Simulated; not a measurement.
# ScTaPb2O6 (Fm-3m): magnetic orders compared, part 2 of 3

Aim: at the geometry relaxed with parallel moments, start ScTaPb2O6 (Fm-3m) in several magnetic orders and compare their energies.

DFT PBE, scalar-relativistic, plane waves, PAW. The steps go on from the part before.

### Step 3. Antiferromagnetic, propagation vector (1/2, 1/2, -1/2)

input.yaml reads:

```yaml
crystal:
  lattice:
    - [-4.0978652177, -4.0978652177, 8.1957304354]
    - [-8.1957304354, -4.0978652177, 4.0978652177]
    - [-4.0978652177, -8.1957304354, 4.0978652177]
  atoms:
    - { symbol: Sc, position: [0.0, 0.0, 0.0] }
    - { symbol: Ta, position: [1.25, -0.75, -0.75], spin: 1.0 }
    - { symbol: Pb, position: [0.625, -0.375, -0.375] }
    - { symbol: Pb, position: [1.875, -1.125, -1.125] }
    - { symbol: O, position: [0.8842973882, -0.6280991294, -0.6280991294] }
    - { symbol: O, position: [1.6157026118, -0.8719008706, -0.8719008706] }
    - { symbol: O, position: [1.3719008706, -0.6280991294, -1.1157026118] }
    - { symbol: O, position: [1.1280991294, -0.8719008706, -0.3842973882] }
    - { symbol: O, position: [1.3719008706, -1.1157026118, -0.6280991294] }
    - { symbol: O, position: [1.1280991294, -0.3842973882, -0.8719008706] }
    - { symbol: Sc, position: [0.5, 0.5, 0.5] }
    - { symbol: Ta, position: [1.75, -0.25, -0.25], spin: -1.0 }
    - { symbol: Pb, position: [1.125, 0.125, 0.125] }
    - { symbol: Pb, position: [2.375, -0.625, -0.625] }
    - { symbol: O, position: [1.3842973882, -0.1280991294, -0.1280991294] }
    - { symbol: O, position: [2.1157026118, -0.3719008706, -0.3719008706] }
    - { symbol: O, position: [1.8719008706, -0.1280991294, -0.6157026118] }
    - { symbol: O, position: [1.6280991294, -0.3719008706, 0.1157026118] }
    - { symbol: O, position: [1.8719008706, -0.6157026118, -0.1280991294] }
    - { symbol: O, position: [1.6280991294, 0.1157026118, -0.3719008706] }
basis:
  ecutwfc: 420
  ecutrho_ratio: 4
kpoints:
  mp_grid: { grid: [4, 4, 4] }
hamiltonian:
  xc: pbe
scf:
  occupations: { method: gaussian, width: 0.05 }
  lower_state_search: "off"
output:
  forces: true
  stress: true
  eigenvalues: true
  populations: true
magnetization:
  spin_polarized: true
```

Launch:

```console
$ dft run input.yaml --threads 2 --pin off --max-ram 5120MiB --backend cpu --events-out ev --progress --plain --runs-dir out
```

Output:

```text
Warning: RAYON_NUM_THREADS=2 ignored (pool sized by the plan → 2); use --threads N
basis.fft_grid_basis auto: the FFT boxes are laid along the combinations [[1, 0, -1], [0, 1, -1], [0, 0, 1]] of the cell's own vectors, 5.795, 5.795 and 10.038 Å long. The dense box has 40×40×72 points. Along the cell's own vectors, as sized, it would have 72×72×72, 3.24 times as many. Of the 12 symmetry operations that the crystal satisfies within crystal.symmetry.tolerance (time reversal apart; of a slab, those that keep its plane) the dense box along the cell's own vectors carries 12, and the one as laid loses 8 of those. basis.fft_grid_basis: typed keeps the cell's own vectors: state it where this run's energies or levels are differenced outside the engine with another run's, or held beside a run that keeps those vectors.
Engine: dft, x86_64-unknown-linux-gnu
Pseudopotentials: kind: paw
Pseudopotential: Sc, paw, valence charge 11, recommended cutoff 420 eV (normal), Sc.paw
Pseudopotential: Ta, paw, valence charge 13, recommended cutoff 420 eV (normal), Ta.paw
Pseudopotential: Pb, paw, valence charge 14, recommended cutoff 420 eV (normal), Pb.paw
Pseudopotential: O, paw, valence charge 6, recommended cutoff 420 eV (normal), O.paw
Functional definition: PBE
  parameter kappa = 0.804
  parameter beta = 0.06672455060314922
  exchange = pbe_x(kappa = kappa, mu = beta*pi^2/3)
  correlation = pbe_c(beta = beta)
Crystal: 20 atoms, lattice volume = 275.254 Å³
Basis set: ecut = 420 eV, 5425 PW (Γ), FFT grids on a1−a3, a2−a3, a3, exchange–correlation on 80×80×144 points (8 copies of the dense FFT grid, shifted against one another)
Bands: 109, of which v1, the nominal top of the filled ones, is band 88 counted from 1 (87 counted from 0)
Symmetry: 12 space group operations
Space group: R-3m (ITA 166), of the structure as read, at distance tolerance 6.5e-5 Å
Magnetic group: BNS 166.102 (UNI 1332), of the structure as read, at distance tolerance 6.5e-5 Å
k-points: 13 of 64
Non-local potential: Sc, projectors of the file, l = 0: 3, l = 1: 2, l = 2: 3, l = 3: 1
Non-local potential: Ta, projectors of the file, l = 0: 3, l = 1: 2, l = 2: 2, l = 3: 1
Non-local potential: Pb, projectors of the file, l = 0: 2, l = 1: 2, l = 2: 2, l = 3: 2
Non-local potential: O, projectors of the file, l = 0: 2, l = 1: 2, l = 2: 1
PAW form: soft (Blöchl's): semilocal exchange-correlation on the pseudo side does not see the compensation charge
PAW one-centre angular grid: Sc, 590 points (default); XC on 64 Gauss nodes
PAW one-centre angular grid: Ta, 590 points (default); XC on 64 Gauss nodes
PAW one-centre angular grid: Pb, 590 points (default); XC on 64 Gauss nodes
PAW one-centre angular grid: O, 110 points (default); XC on 64 Gauss nodes
Initial density: superposition of atomic densities (chi_scale 0.1, normalization cell, long waves kept (reshape's long-wave potential 0.00 eV rms))
Starting moments: Σ|m| = 2 μB on 2 of 20 sites
Starting magnetic order: antiferromagnet; a translation exchanges its spin sublattices: spin-degenerate at every k-point
Initial wavefunctions: pseudopotential atomic-orbital guess
Functional: x = pbe(κ = 0.804, μ = 0.2195149727645171), c = pbe(β = 0.06672455060314922)
SCF iter   1: F=—  HF=-78592.721785 eV  |F-HF|=—  |Δ(HF+E_count)|=         —  Δρ=3.44e-2 (↑3.44e-2 ↓3.44e-2)  dr2=1.64e1  dr2_m=6.43e-1  M=0.000 μB ∫|m|=0.369 μB  β_m=0.30  ethr=3.10e-3  ⟨swp⟩=6.0  Hψ=5087  notcnv=0  defer=1
preconditioner: auto → Resta (q_TF=auto, 2.532 Å⁻¹)  ε∞=5.4  [insulator: Δε(μ)=2.329 eV  Ē_g=12.783 eV  σ=0.050 eV  W_gap=1.00  n_scr=66 (ndim 8)  ℏωp=26.9 eV  f_vac=0.000  D(μ)=0.00/eV (n_scr^D=0)  ε∞_Penn≈5.4]
spin=Collinear: Resta preconditioning applied to the charge; magnetization (m = ρ↑ − ρ↓) channel mixes plain (no charge-response kernel on spin).
SCF iter   2: F=—  HF=-78590.135478 eV  |F-HF|=—  |Δ(HF+E_count)|=    2.59e0  Δρ=2.31e-2 (↑2.31e-2 ↓2.31e-2)  dr2=7.17e0  dr2_m=3.25e-1  M=0.000 μB ∫|m|=0.309 μB  β_m=0.30  ethr=3.10e-3  ⟨swp⟩=2.2  Hψ=2149  notcnv=0  defer=192
SCF iter   3: F=—  HF=-78588.390406 eV  |F-HF|=—  |Δ(HF+E_count)|=    1.75e0  Δρ=1.34e-2 (↑1.34e-2 ↓1.34e-2)  dr2=1.24e0  dr2_m=1.66e-1  M=0.000 μB ∫|m|=0.246 μB  β_m=0.30  ethr=3.10e-3  ⟨swp⟩=3.7  Hψ=3529  notcnv=0  defer=189
SCF iter   4: F=—  HF=-78588.123333 eV  |F-HF|=—  |Δ(HF+E_count)|=   2.67e-1  Δρ=6.72e-3 (↑6.72e-3 ↓6.72e-3)  dr2=9.98e-2  dr2_m=8.71e-2  M=0.000 μB ∫|m|=0.181 μB  β_m=0.30  ethr=7.03e-4  ⟨swp⟩=3.5  Hψ=2536  notcnv=0  defer=190
SCF iter   5: F=—  HF=-78588.130243 eV  |F-HF|=—  |Δ(HF+E_count)|=   6.91e-3  Δρ=4.60e-3 (↑4.60e-3 ↓4.60e-3)  dr2=3.07e-2  dr2_m=4.51e-2  M=0.000 μB ∫|m|=0.141 μB  β_m=0.30  ethr=5.67e-5  ⟨swp⟩=2.1  Hψ=2333  notcnv=0  defer=190
SCF iter   6: F=—  HF=-78588.140250 eV  |F-HF|=—  |Δ(HF+E_count)|=   1.00e-2  Δρ=3.12e-3 (↑3.12e-3 ↓3.12e-3)  dr2=3.58e-3  dr2_m=2.34e-2  M=0.000 μB ∫|m|=0.111 μB  β_m=0.30  ethr=1.75e-5  ⟨swp⟩=2.0  Hψ=2428  notcnv=0  defer=190
SCF iter   7: F=—  HF=-78588.146633 eV  |F-HF|=—  |Δ(HF+E_count)|=   6.38e-3  Δρ=2.21e-3 (↑2.21e-3 ↓2.21e-3)  dr2=3.30e-4  dr2_m=1.22e-2  M=0.000 μB ∫|m|=0.087 μB  β_m=0.30  ethr=2.03e-6  ⟨swp⟩=2.0  Hψ=2347  notcnv=0  defer=190
Mixer restart at iter 7: flushing history
spin-set hold released at iteration 7 (site moments contracting): the magnetisation degrees of freedom join the quasi-Newton model from the next iteration; the mixer history was flushed
SCF iter   8: F=—  HF=-78588.149248 eV  |F-HF|=—  |Δ(HF+E_count)|=   2.62e-3  Δρ=1.60e-3 (↑1.60e-3 ↓1.60e-3)  dr2=1.85e-4  dr2_m=6.43e-3  M=0.000 μB ∫|m|=0.069 μB  β_m=0.65  ethr=1.88e-7  ⟨swp⟩=2.0  Hψ=1633  notcnv=0  defer=190
SCF iter   9: F=—  HF=-78588.152485 eV  |F-HF|=—  |Δ(HF+E_count)|=   3.24e-3  Δρ=1.25e-4 (↑1.25e-4 ↓1.25e-4)  dr2=9.20e-6  dr2_m=3.73e-5  M=0.000 μB ∫|m|=0.012 μB  β_m=0.82  ethr=1.05e-7  ⟨swp⟩=3.0  Hψ=2483  notcnv=0  defer=190
SCF iter  10: F=—  HF=-78588.152838 eV  |F-HF|=—  |Δ(HF+E_count)|=   3.53e-4  Δρ=4.81e-5 (↑4.81e-5 ↓4.81e-5)  dr2=6.14e-6  dr2_m=4.26e-6  M=0.000 μB ∫|m|=0.004 μB  β_m=0.91  ethr=5.23e-9  ⟨swp⟩=2.8  Hψ=2615  notcnv=0  defer=190
SCF iter  11: F=—  HF=-78588.152845 eV  |F-HF|=—  |Δ(HF+E_count)|=   6.52e-6  Δρ=3.68e-5 (↑3.68e-5 ↓3.68e-5)  dr2=1.17e-5  dr2_m=1.61e-7  M=0.000 μB ∫|m|=0.001 μB  β_m=0.91  ethr=3.49e-9  ⟨swp⟩=3.0  Hψ=2397  notcnv=0  defer=190
iter 12 did not close the SCF: its close was put off for a magnetic moment that had not settled (scf_convergence_deferred on its scf_iter line)
SCF iter  12: F=-78588.152842 eV  HF=-78588.152842 eV  |F-HF|=1.00e-8  |Δ(HF+E_count)|=   2.54e-6  Δρ=2.38e-6 (↑2.38e-6 ↓2.38e-6)  dr2=2.78e-8  dr2_m=7.13e-9  M=0.000 μB ∫|m|=0.000 μB  β_m=0.96  ethr=5.68e-11  ⟨swp⟩=11.6  Hψ=8362  notcnv=0
iter 13 did not close the SCF: its close was put off for a magnetic moment that had not settled (scf_convergence_deferred on its scf_iter line)
SCF iter  13: F=-78588.152842 eV  HF=-78588.152842 eV  |F-HF|=7.13e-10  |Δ(HF+E_count)|=   2.08e-8  Δρ=6.63e-7 (↑6.63e-7 ↓6.63e-7)  dr2=5.25e-9  dr2_m=3.46e-10  M=0.000 μB ∫|m|=0.000 μB  β_m=0.95  ethr=1.58e-11  ⟨swp⟩=2.0  Hψ=3909  notcnv=0
SCF iter  14: F=-78588.152842 eV  HF=-78588.152842 eV  |F-HF|=7.28e-11  |Δ(HF+E_count)|=   1.79e-9  Δρ=1.57e-7 (↑1.57e-7 ↓1.57e-7)  dr2=2.87e-10  dr2_m=1.98e-11  M=0.000 μB ∫|m|=0.000 μB  ethr=2.98e-12  ⟨swp⟩=1.0  Hψ=3777  notcnv=0
WARN: the starting moments were not kept: the SCF closed with an absolute magnetisation of 8.8e-6 μB, where they sum to 2 μB in size (2 sites). That is at most 0.1 of that sum. Measured as dr2_m measures the in/out step, that magnetisation stands 4.9e-12 eV from none, at or under the dr2_threshold of 1.0e-7 eV: it is no larger than a step whose dr2_m would equal this threshold. The system may hold no moment; this SCF shows only that its start led to no more than that. To try another start: raise the starting moments (crystal.atoms[].spin, magnetization.per_species, magnetization.initial_magnetization, or on a non-collinear deck that types none of these the spinor_matrix: blocks that start its atoms; where the total moment is fixed, keep their sum and leave initial_magnetization as it is; typed ones take the place of any that the run laid by itself, positive ones on a crystal's lanthanoids without a Hubbard term where scf.initial_density.shell_occupations: [] is typed) or, if the notice of its spin-set hold's release reads "site moments contracting" or "site moments show no strong build", lengthen the hold (scf.mixing.spin_hold: { on: { confirm: 4 } }). Each may lead to a state that holds a moment. A second SCF, from the converged charge density, with the starting moments and any scf.initial_density.shell_occupations laid on it anew, would have followed, and was not run: the deck does not ask for one (magnetization.retry_lost_moments is false, the default). To let it run, set magnetization.retry_lost_moments: true and run the deck again, where that key's refused combinations let it; where memory then withholds it, that run's warning says so.
SCF 1 converged in 14 iterations: F = -78588.152842 eV  dr2 = 2.87e-10
SCF converged after 14 iterations
Magnetization: 0.0000 μB (88.0000 up, 88.0000 down)
Absolute magnetization: 0.0000 μB (∫|ρ↑−ρ↓|, with the PAW one-centre terms)
Spin contamination: 0.0000 ħ² per cell (⟨S²⟩ above its minimum at these occupations)
Per-site moments (μB) at R_I (Å): [(1.980080634299377e-16, 0.8661393951967541), (-1.7724800678631969e-7, 0.824230007104496), (-4.081354109834658e-8, 1.1954553347242662), (-4.081354029408578e-8, 1.1954553347242658), (3.898317585314829e-7, 0.824230007104496), (3.8983175860128144e-7, 0.824230007104496), (3.898317585383731e-7, 0.824230007104496), (3.8983175871619427e-7, 0.824230007104496), (3.898317585539529e-7, 0.824230007104496), (3.8983175854530903e-7, 0.824230007104496), (-1.9800799374747148e-16, 0.8661393951967533), (1.7724800678631947e-7, 0.8242300071044956), (4.0813541098346805e-8, 1.1954553347242667), (4.081354029408597e-8, 1.1954553347242667), (-3.8983175853148307e-7, 0.8242300071044956), (-3.898317586012814e-7, 0.8242300071044971), (-3.898317585383732e-7, 0.8242300071044956), (-3.898317587161941e-7, 0.8242300071044963), (-3.89831758553953e-7, 0.8242300071044956), (-3.8983175854530887e-7, 0.8242300071044963)]
Free energy (F): -78588.152842 eV
Harris-Foulkes:  -78588.152842 eV  (|F-HF|=7.28e-11)
Internal energy: -78588.152842 eV  (E = F + TS)
E sigma→0 (E₀):  -78588.152842 eV
Fermi energy:    10.970963 eV
--- Per-component energies (eV) ---
  E_band       = -692.577089
  E_kinetic    = 4493.053770
  E_local      = -10321.074952  (includes V_loc(G=0)·N_el)
  E_nonlocal   = 2159.532584
  E_hartree    = 3750.360876
  E_xc         = -2421.357299
  E_vxc        = -2334.009510  (∫ρ·V_xc dr)
  E_paw        = -62202.791109  (= ΣΔE_a)
  E_vpaw       = -2190.829389  (= ΣTr[D̂ρ^β])
  E_aug_tail   = 0.029369  (compensation charges beyond the density's cutoff)
  E_ewald      = -14045.906081
  E_smearing   = -0.000000  (= −TS)
  E_closure    = 0.000000  (closes the sum)
  Σ components = -78588.152842   (vs F -78588.152842, Δ=0.00e0)
--- Forces (eV/Å), atoms counted from 1 ---
  atom   1  Sc     0.00000000     0.00000000    -0.00000000
  atom   2  Ta     0.00000000     0.00000000     0.00000000
  atom   3  Pb    -0.00024210    -0.00024210     0.00024210
  atom   4  Pb     0.00024210     0.00024210    -0.00024210
  atom   5  O      0.00019110     0.00019110    -0.00117343
  atom   6  O     -0.00019110    -0.00019110     0.00117343
  atom   7  O      0.00019110     0.00117343    -0.00019110
  atom   8  O     -0.00019110    -0.00117343     0.00019110
  atom   9  O      0.00117343     0.00019110    -0.00019110
  atom  10  O     -0.00117343    -0.00019110     0.00019110
  atom  11  Sc    -0.00000000    -0.00000000     0.00000000
  atom  12  Ta    -0.00000000    -0.00000000     0.00000000
  atom  13  Pb    -0.00024210    -0.00024210     0.00024210
  atom  14  Pb     0.00024210     0.00024210    -0.00024210
  atom  15  O      0.00019110     0.00019110    -0.00117343
  atom  16  O     -0.00019110    -0.00019110     0.00117343
  atom  17  O      0.00019110     0.00117343    -0.00019110
  atom  18  O     -0.00019110    -0.00117343     0.00019110
  atom  19  O      0.00117343     0.00019110    -0.00019110
  atom  20  O     -0.00117343    -0.00019110     0.00019110
  max |Σ_I F_I| component: 6.51e-19 eV/Å
--- Stress (GPa, compression-positive) ---
       -0.028993      -0.007665       0.007665
       -0.007665      -0.028993       0.007665
        0.007665       0.007665      -0.028993
  P = ⅓ Tr σ = -0.0290 GPa (-0.290 kbar)
--- Band table (eV; the first three rows and the last of 26) ---
  k-point 0 ↑: bands = ["-57.5628", "-57.5628", "-37.5503", "-37.5503", "-24.1457", "-24.1454", "-24.1454", "-24.1454", "-24.1453", "-24.1453", "-16.2902", "-16.2880", "-16.2880", "-16.2867", "-16.2866", "-16.2866", "-7.5825", "-7.1219", "-6.8244", "-6.8244", "-6.6730", "-6.6450", "-6.6450", "-6.4913", "-6.4913", "-6.4912", "-6.4161", "-6.4161", "-5.9902", "-5.9902", "-5.9891", "-5.9891", "-5.9693", "-5.9693", "-5.9693", "-5.9387", "-5.9387", "-5.9110", "-5.8967", "-5.8361", "-5.8361", "-5.8355", "-5.8355", "-5.7281", "-5.7281", "-5.4613", "-5.4613", "-5.4612", "2.6937", "2.8400", "3.5832", "3.8965", "4.9396", "4.9397", "4.9397", "5.3205", "5.7339", "5.7339", "5.7599", "5.7599", "6.3587", "6.4202", "6.4202", "6.5437", "6.5437", "6.7241", "6.7241", "6.7241", "7.0118", "7.5286", "7.5286", "7.9674", "8.6363", "8.6363", "8.6364", "8.8106", "8.8155", "8.8155", "8.9606", "8.9606", "9.0160", "9.0969", "9.0970", "9.0970", "9.2035", "9.6339", "9.6339", "9.6341", "12.8487", "12.9670", "12.9670", "12.9670", "13.1355", "14.2282", "14.2282", "14.9734", "15.0766", "15.0766", "15.3096", "15.3477", "15.3477", "15.4237", "15.4237", "15.4979", "15.4979", "15.4979", "16.2563", "16.2563", "16.3129"]
  k-point 1 ↑: bands = ["-57.5628", "-57.5628", "-37.5503", "-37.5503", "-24.1457", "-24.1455", "-24.1455", "-24.1454", "-24.1454", "-24.1453", "-16.2892", "-16.2885", "-16.2879", "-16.2875", "-16.2870", "-16.2869", "-7.4231", "-7.1731", "-6.9013", "-6.7623", "-6.7591", "-6.6360", "-6.5755", "-6.4287", "-6.4198", "-6.4030", "-6.3239", "-6.3035", "-6.0029", "-5.9961", "-5.9857", "-5.9801", "-5.9783", "-5.9760", "-5.9704", "-5.9598", "-5.9555", "-5.9441", "-5.9010", "-5.8812", "-5.8807", "-5.8264", "-5.8241", "-5.7940", "-5.7432", "-5.6099", "-5.5786", "-5.5690", "2.6003", "2.6534", "3.0468", "3.2053", "5.2981", "5.3308", "5.5068", "5.5731", "5.7959", "5.9493", "6.1150", "6.1179", "6.1356", "6.3528", "6.5172", "6.8124", "6.8652", "6.8871", "7.0583", "7.1654", "7.4108", "7.6122", "7.6884", "8.0545", "8.1340", "8.2348", "8.2571", "8.6455", "8.6633", "8.6742", "8.8729", "8.8833", "8.9460", "8.9631", "8.9927", "9.0654", "9.2377", "9.3429", "9.3455", "9.5890", "13.1257", "13.1324", "13.5385", "13.5514", "13.5831", "14.0746", "14.3674", "14.3920", "14.5634", "14.5788", "14.8288", "14.8810", "14.9641", "15.2179", "15.2520", "15.3961", "15.4278", "15.6779", "15.7464", "15.9377", "15.9408"]
  k-point 2 ↑: bands = ["-57.5628", "-57.5628", "-37.5503", "-37.5503", "-24.1457", "-24.1457", "-24.1455", "-24.1455", "-24.1454", "-24.1454", "-16.2887", "-16.2887", "-16.2877", "-16.2877", "-16.2874", "-16.2874", "-7.1972", "-7.1972", "-6.9402", "-6.9402", "-6.6558", "-6.6558", "-6.3825", "-6.3825", "-6.3072", "-6.3072", "-6.2747", "-6.2747", "-6.0104", "-6.0104", "-5.9968", "-5.9968", "-5.9762", "-5.9762", "-5.9709", "-5.9709", "-5.9582", "-5.9582", "-5.9182", "-5.9182", "-5.8801", "-5.8801", "-5.7997", "-5.7997", "-5.7964", "-5.7964", "-5.7228", "-5.7228", "2.5403", "2.5403", "2.7311", "2.7311", "5.6164", "5.6164", "5.8485", "5.8485", "5.9475", "5.9475", "6.2577", "6.2577", "6.2578", "6.2578", "6.8886", "6.8886", "7.0427", "7.0427", "7.6239", "7.6239", "7.7085", "7.7085", "7.7840", "7.7840", "8.1260", "8.1260", "8.4040", "8.4040", "8.4173", "8.4173", "8.6418", "8.6418", "8.8367", "8.8367", "8.8945", "8.8945", "9.2195", "9.2195", "9.4432", "9.4432", "13.0302", "13.0302", "13.5965", "13.5965", "13.7791", "13.7791", "14.3045", "14.3045", "14.4335", "14.4335", "14.9029", "14.9029", "14.9936", "14.9936", "15.1055", "15.1055", "15.1299", "15.1299", "15.5844", "15.5844", "15.8030"]
  k-point 12 ↓: bands = ["-57.5628", "-57.5628", "-37.5503", "-37.5503", "-24.1455", "-24.1455", "-24.1453", "-24.1453", "-24.1453", "-24.1453", "-16.2884", "-16.2884", "-16.2873", "-16.2873", "-16.2873", "-16.2873", "-7.3975", "-7.3975", "-6.7413", "-6.7413", "-6.7413", "-6.7413", "-6.5455", "-6.5455", "-6.4601", "-6.4601", "-6.4601", "-6.4601", "-5.9793", "-5.9793", "-5.9793", "-5.9793", "-5.9704", "-5.9704", "-5.9542", "-5.9542", "-5.9542", "-5.9542", "-5.8505", "-5.8505", "-5.8505", "-5.8505", "-5.6401", "-5.6401", "-5.5773", "-5.5773", "-5.5773", "-5.5773", "3.0494", "3.0494", "3.1921", "3.1921", "5.2759", "5.2759", "5.2759", "5.2759", "5.6948", "5.6948", "5.9490", "5.9490", "5.9490", "5.9490", "6.5182", "6.5182", "6.7814", "6.7814", "6.7814", "6.7814", "7.1566", "7.1566", "8.1748", "8.1748", "8.1748", "8.1748", "8.7645", "8.7645", "8.7857", "8.7857", "8.7857", "8.7857", "8.7999", "8.7999", "9.4006", "9.4006", "9.4006", "9.4006", "9.4807", "9.4807", "13.2990", "13.2990", "13.5216", "13.5216", "13.5216", "13.5216", "14.2903", "14.2903", "15.1164", "15.1164", "15.2483", "15.2483", "15.2483", "15.2483", "15.8014", "15.8014", "15.8014", "15.8014", "15.9759", "15.9759", "15.9759"]
--- Löwdin populations: 20 sites ---
  site symbol       q [e]    m [muB]
     0     Sc      9.8728     0.0000
     1     Ta     11.3650    -0.0000
     2     Pb     12.9907    -0.0000
     3     Pb     12.9907    -0.0000
     4      O      6.7404     0.0000
     5      O      6.7404     0.0000
     6      O      6.7404     0.0000
     7      O      6.7404     0.0000
     8      O      6.7404     0.0000
     9      O      6.7404     0.0000
    10     Sc      9.8728     0.0000
    11     Ta     11.3650     0.0000
    12     Pb     12.9907     0.0000
    13     Pb     12.9907     0.0000
    14      O      6.7404    -0.0000
    15      O      6.7404    -0.0000
    16      O      6.7404    -0.0000
    17      O      6.7404    -0.0000
    18      O      6.7404    -0.0000
    19      O      6.7404    -0.0000
  spilling = 0.003846 (of n_electrons = 176.000000)
```

Wall time 21 s (2 threads of Intel Xeon at 2.60GHz (Ice Lake), shared host); peak memory 1.1 GiB.

Result: volume 13.763 Å³/atom, pressure -0.03 GPa, gap on the mesh 2.60 eV, no moment left.

In this order, neighbours among magnetic atoms: 6 of 12 parallel, 0 of 6 parallel (shell by shell, nearest first).

(Part 2 of 3 ends here.)
